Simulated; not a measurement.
# CH₄Cl₂OSi: a spread of methods and bases

How do the results and run time of CH₄Cl₂OSi respond when the settings are drawn wide?

Program: an electronic-structure code, Gaussian basis. Level of theory: the settings change from run to run. These are calculated values, not measurements.

**1. The relaxed structure**

The structure was relaxed beforehand with PBE0-D4 in a triple-zeta def2 set.

SMILES `C[Si](O)(Cl)Cl`, 9 atoms, charge 0, spin multiplicity 1.

Atoms are counted from 1 here; the program's logs count them from 0.

Bond lengths: C1–Si2 1.837 Å, C1–H6 1.091 Å, C1–H7 1.092 Å, C1–H8 1.092 Å, Si2–O3 1.626 Å, Si2–Cl4 2.051 Å, Si2–Cl5 2.051 Å, O3–H9 0.959 Å. Angles: Si2–C1–H6 110.5°, Si2–C1–H7 109.9°, Si2–C1–H8 109.9°, H6–C1–H7 108.8°, H6–C1–H8 108.8°, H7–C1–H8 108.8°, C1–Si2–O3 108.7°, C1–Si2–Cl4 110.9°, C1–Si2–Cl5 110.9°, O3–Si2–Cl4 110.0°, O3–Si2–Cl5 110.0°, Cl4–Si2–Cl5 106.4°, Si2–O3–H9 118.7°.

**2. CAM-B3LYP/def2-mTZVP**

Options: charge +1, multiplicity 2, density fitting with cc-pVTZ-jkfit, D3(BJ) with three-body dispersion.

in.yaml reads:

```yaml
crystal:
  periodic: [false, false, false]
  atoms:
    - {symbol: C, position_ang: [-1.218041, 0.372375, 0.073448]}
    - {symbol: Si, position_ang: [0.514635, -0.154083, -0.236698]}
    - {symbol: O, position_ang: [1.240507, -0.422241, 1.193390]}
    - {symbol: Cl, position_ang: [0.569850, -1.856275, -1.380361]}
    - {symbol: Cl, position_ang: [1.540075, 1.280836, -1.284523]}
    - {symbol: H, position_ang: [-1.734114, 0.561518, -0.869002]}
    - {symbol: H, position_ang: [-1.228010, 1.286851, 0.670090]}
    - {symbol: H, position_ang: [-1.752772, -0.409215, 0.617067]}
    - {symbol: H, position_ang: [2.156369, -0.706167, 1.199491]}
basis:
  gaussian: {orbitals: def2-mTZVP, fitting: {mean_field: cc-pVTZ-jkfit}}
total_charge: 1
magnetization: {spin_polarized: true, initial_magnetization: 1}
hamiltonian: {xc: {name: CAM-B3LYP}, dispersion: d3bjatm}
```

On the command line:

```bash
$ dft run in.yaml --threads 4 --pin off --events-out ev --progress --plain --max-ram 10444MiB
```

Output:

```text
Functional definition: CAM-B3LYP
  name "CAM-B3LYP"
  cite "Yanai, Tew & Handy, Chem. Phys. Lett. 393, 51 (2004) doi:10.1016/j.cplett.2004.06.011"
  cite "Iikura, Tsuneda, Yanai & Hirao, J. Chem. Phys. 115, 3540 (2001) doi:10.1063/1.1383587"
  cite "Becke, Phys. Rev. A 38, 3098 (1988) doi:10.1103/PhysRevA.38.3098"
  cite "Lee, Yang & Parr, Phys. Rev. B 37, 785 (1988) doi:10.1103/PhysRevB.37.785"
  cite "Vosko, Wilk & Nusair, Can. J. Phys. 58, 1200 (1980) doi:10.1139/p80-159"
  parameter alpha = 0.19
  parameter beta = 0.46
  parameter omega = 0.33/bohr
  parameter ac = 0.81
  # Exact exchange under (alpha + beta erf(omega r))/r, Becke's under what is left of 1/r.
  exchange = (1 - alpha - beta)*b88_x + beta*b88_x_sr(omega) + alpha*exact_x + beta*exact_x_lr(omega)
  correlation = (1 - ac)*vwn5_c + ac*lyp_c
641 factors; integrals over basis functions are off by at most 1.6e-1 eV
641 factors; integrals over basis functions are off by at most 3.7e-5 eV
mean field evaluation 1: about -36053.9910 eV, gradient 6.0e1 eV
mean field evaluation 2: about -36028.7931 eV, gradient 9.4e1 eV
mean field evaluation 4: about -36066.5921 eV, gradient 5.5e0 eV
mean field evaluation 8: about -36066.7735 eV, gradient 3.0e-1 eV
mean field evaluation 16: about -36066.7963 eV, gradient 4.0e-2 eV
mean field evaluation 32: about -36066.7971 eV, gradient 2.0e-5 eV
mean field -36066.79711837 eV, -1325.4303471468 hartree, gradient 9.7e-6 eV, S^2 0.757883; 6 other end points of the search recorded, 0 dependent functions left out
reference -36066.79725209 eV, -1325.4303520612 hartree; 33, 32 occupied and 88, 89 virtual orbitals, 641 factors
Total energy: -36067.01499919 eV, -1325.4383541195 hartree
```

Run time: 11 s. Hardware: 4 threads of Arm Neoverse V1, shared host.

⟨S²⟩ 0.758.

**3. wPBEh/aug-cc-pVTZ**

This run has a point charge of 0.50 e beside it.

Edit in.yaml of step 2 so:

```diff
@@ -13,5 +13,3 @@
 basis:
-  gaussian: {orbitals: def2-mTZVP, fitting: {mean_field: cc-pVTZ-jkfit}}
-total_charge: 1
-magnetization: {spin_polarized: true, initial_magnetization: 1}
-hamiltonian: {xc: {name: CAM-B3LYP}, dispersion: d3bjatm}
+  gaussian: {orbitals: aug-cc-pVTZ, point_charges: [{charge: 0.50, position_ang: [5.933, -0.935, -0.392]}]}
+hamiltonian: {xc: {name: wPBEh}}
```

The command is unchanged.

Output, cut to the lines that bear on the results:

```text
Functional definition: wPBEh
  name "wPBEh"
  cite "Heyd, Scuseria & Ernzerhof, J. Chem. Phys. 118, 8207 (2003) doi:10.1063/1.1564060"
  cite "Krukau, Vydrov, Izmaylov & Scuseria, J. Chem. Phys. 125, 224106 (2006) doi:10.1063/1.2404663"
  cite "Heyd & Scuseria, J. Chem. Phys. 120, 7274 (2004) doi:10.1063/1.1668634"
  cite "Ernzerhof & Perdew, J. Chem. Phys. 109, 3313 (1998) doi:10.1063/1.476928"
  cite "Perdew, Burke & Ernzerhof, Phys. Rev. Lett. 77, 3865 (1996) doi:10.1103/PhysRevLett.77.3865"
  parent pbe
[...]
1778 factors; their error is unknown
129 factors; integrals over basis functions are off by at most 1.5e-6 eV
[...]
mean field -36066.53313548 eV, -1325.4206459546 hartree, gradient 2.9e-5 eV, S^2 0.000000; 0 other end points of the search recorded, 0 dependent functions left out
reference -36066.53320007 eV, -1325.4206483282 hartree; 33, 33 occupied and 301, 301 virtual orbitals, 1778 factors
Total energy: -36066.53320007 eV, -1325.4206483282 hartree
```

Run time: 8.5 s. Hardware: 4 threads of Arm Neoverse V1, shared host; peak memory 1.1 GiB.

**4. r2SCAN/cc-pVDZ**

Options: a grid of angular degree 11, D3(BJ) with three-body dispersion.

Edit in.yaml of step 3 so:

```diff
@@ -13,3 +13,3 @@
 basis:
-  gaussian: {orbitals: aug-cc-pVTZ, point_charges: [{charge: 0.50, position_ang: [5.933, -0.935, -0.392]}]}
-hamiltonian: {xc: {name: wPBEh}}
+  gaussian: {orbitals: cc-pVDZ, final_grid: {core_spheres: 5, valence_spheres: 4, degree: 11}}
+hamiltonian: {xc: {name: r2SCAN}, dispersion: d3bjatm}
```

Same command.

Output:

```text
Functional definition: r2SCAN
  name "r2SCAN"
  cite "Furness, Kaplan, Ning, Perdew & Sun, J. Phys. Chem. Lett. 11, 8208 (2020) doi:10.1021/acs.jpclett.0c02405"
  cite "Furness, Kaplan, Ning, Perdew & Sun, J. Phys. Chem. Lett. 11, 9248 (2020) doi:10.1021/acs.jpclett.0c03077"
  parent r2scan
  parameter k0 = 0.174
  parameter k1 = 0.065
  parameter a1 = 4.9479
  exchange = r2scan_x(k0 = k0, k1 = k1, a1 = a1)
  correlation = r2scan_c
1313 factors; their error is unknown
mean field evaluation 1: about -36064.2467 eV, gradient 6.6e1 eV
mean field evaluation 2: about -36048.6435 eV, gradient 1.1e2 eV
mean field evaluation 4: about -36073.0486 eV, gradient 4.8e0 eV
mean field evaluation 8: about -36073.1654 eV, gradient 1.2e-1 eV
mean field evaluation 16: about -36073.1012 eV, gradient 5.8e-4 eV
mean field -36073.10118839 eV, -1325.6620174472 hartree, gradient 7.1e-5 eV, S^2 0.000000; 0 other end points of the search recorded, 0 dependent functions left out
reference -36073.10119833 eV, -1325.6620178126 hartree; 33, 33 occupied and 69, 69 virtual orbitals, 1313 factors
Total energy: -36073.17104110 eV, -1325.6645844869 hartree
```

Run time: 1.1 s. Hardware: 4 threads of Arm Neoverse V1, shared host.

**5. CAM-B3LYP/def2-SVPD**

Set apart from the defaults: unrestricted orbitals, high accuracy, the search for lower states set to light.

Edit in.yaml of step 4 so:

```diff
@@ -13,3 +13,6 @@
 basis:
-  gaussian: {orbitals: cc-pVDZ, final_grid: {core_spheres: 5, valence_spheres: 4, degree: 11}}
-hamiltonian: {xc: {name: r2SCAN}, dispersion: d3bjatm}
+  gaussian: {orbitals: def2-SVPD}
+magnetization: {spin_polarized: true, initial_magnetization: 0}
+hamiltonian: {xc: {name: CAM-B3LYP}}
+accuracy: high
+scf: {lower_state_search: light}
```

Same command.

Output, cut to the lines that bear on the results:

```text
Functional definition: CAM-B3LYP
  name "CAM-B3LYP"
  cite "Yanai, Tew & Handy, Chem. Phys. Lett. 393, 51 (2004) doi:10.1016/j.cplett.2004.06.011"
  cite "Iikura, Tsuneda, Yanai & Hirao, J. Chem. Phys. 115, 3540 (2001) doi:10.1063/1.1383587"
  cite "Becke, Phys. Rev. A 38, 3098 (1988) doi:10.1103/PhysRevA.38.3098"
  cite "Lee, Yang & Parr, Phys. Rev. B 37, 785 (1988) doi:10.1103/PhysRevB.37.785"
  cite "Vosko, Wilk & Nusair, Can. J. Phys. 58, 1200 (1980) doi:10.1139/p80-159"
[...]
  # Exact exchange under (alpha + beta erf(omega r))/r, Becke's under what is left of 1/r.
[...]
2931 factors; integrals over basis functions are off by at most 3.7e-9 eV
694 factors; integrals over basis functions are off by at most 2.0e-9 eV
[...]
mean field -36064.39487460 eV, -1325.3420663168 hartree, gradient 3.9e-8 eV, S^2 0.000000; 0 other end points of the search recorded, 0 dependent functions left out
reference -36064.39489513 eV, -1325.3420670712 hartree; 33, 33 occupied and 120, 120 virtual orbitals, 2931 factors
Total energy: -36064.39489513 eV, -1325.3420670712 hartree
```

Run time: 13 s. Hardware: 4 threads of Arm Neoverse V1, shared host; peak memory 1.3 GiB.

⟨S²⟩ 0.000.

**6. RPA/cc-pVTZ**

This run has charge -1, multiplicity 2, restricted open-shell orbitals, coordinates scaled by 1.25, high accuracy.

in.yaml reads:

```yaml
crystal:
  periodic: [false, false, false]
  atoms:
    - {symbol: C, position_ang: [-1.522551, 0.465469, 0.091810]}
    - {symbol: Si, position_ang: [0.643293, -0.192604, -0.295872]}
    - {symbol: O, position_ang: [1.550634, -0.527801, 1.491737]}
    - {symbol: Cl, position_ang: [0.712312, -2.320343, -1.725451]}
    - {symbol: Cl, position_ang: [1.925094, 1.601044, -1.605654]}
    - {symbol: H, position_ang: [-2.167643, 0.701898, -1.086252]}
    - {symbol: H, position_ang: [-1.535012, 1.608563, 0.837613]}
    - {symbol: H, position_ang: [-2.190965, -0.511519, 0.771333]}
    - {symbol: H, position_ang: [2.695462, -0.882709, 1.499363]}
basis:
  gaussian: {orbitals: cc-pVTZ}
total_charge: -1
magnetization: {spin_polarized: false, initial_magnetization: 1}
hamiltonian: {xc: {name: HF}}
correlation: {method: rpa}
accuracy: high
```

Same command.

Output:

```text
Functional definition: HF
  name "HF"
  cite "Fock, Z. Phys. 61, 126 (1930) doi:10.1007/BF01340294"
  parent pbe
  exchange = exact_x
  correlation = 0
3728 factors; integrals over basis functions are off by at most 4.3e-8 eV
mean field evaluation 1: about -35997.3261 eV, gradient 3.0e1 eV
mean field evaluation 2: about -35997.3346 eV, gradient 3.0e1 eV
mean field evaluation 4: about -36000.1782 eV, gradient 4.0e0 eV
mean field evaluation 8: about -36000.2837 eV, gradient 6.0e-1 eV
mean field evaluation 16: about -36000.2983 eV, gradient 1.3e-8 eV
mean field -36000.29832713 eV, -1322.9865616433 hartree, gradient 2.5e-8 eV, S^2 0.750000; 1 other end points of the search recorded, 0 dependent functions left out
mean field evaluation 32: about -36000.5204 eV, gradient 1.9e-1 eV
17 core orbitals not correlated: weight in the atoms' cores, before any rotation towards them, 1.000 or more for the frozen orbitals, at most 0.000 for the correlated occupied ones
reference -36000.29832713 eV, -1322.9865616433 hartree; 17, 16 occupied and 184, 185 virtual orbitals, 3728 factors
Total energy: -36030.58230616 eV, -1324.0994773454 hartree
```

Wall time 37 s (4 threads of Arm Neoverse V1, shared host); peak memory 1.5 GiB.

[end of part 1 of 2]
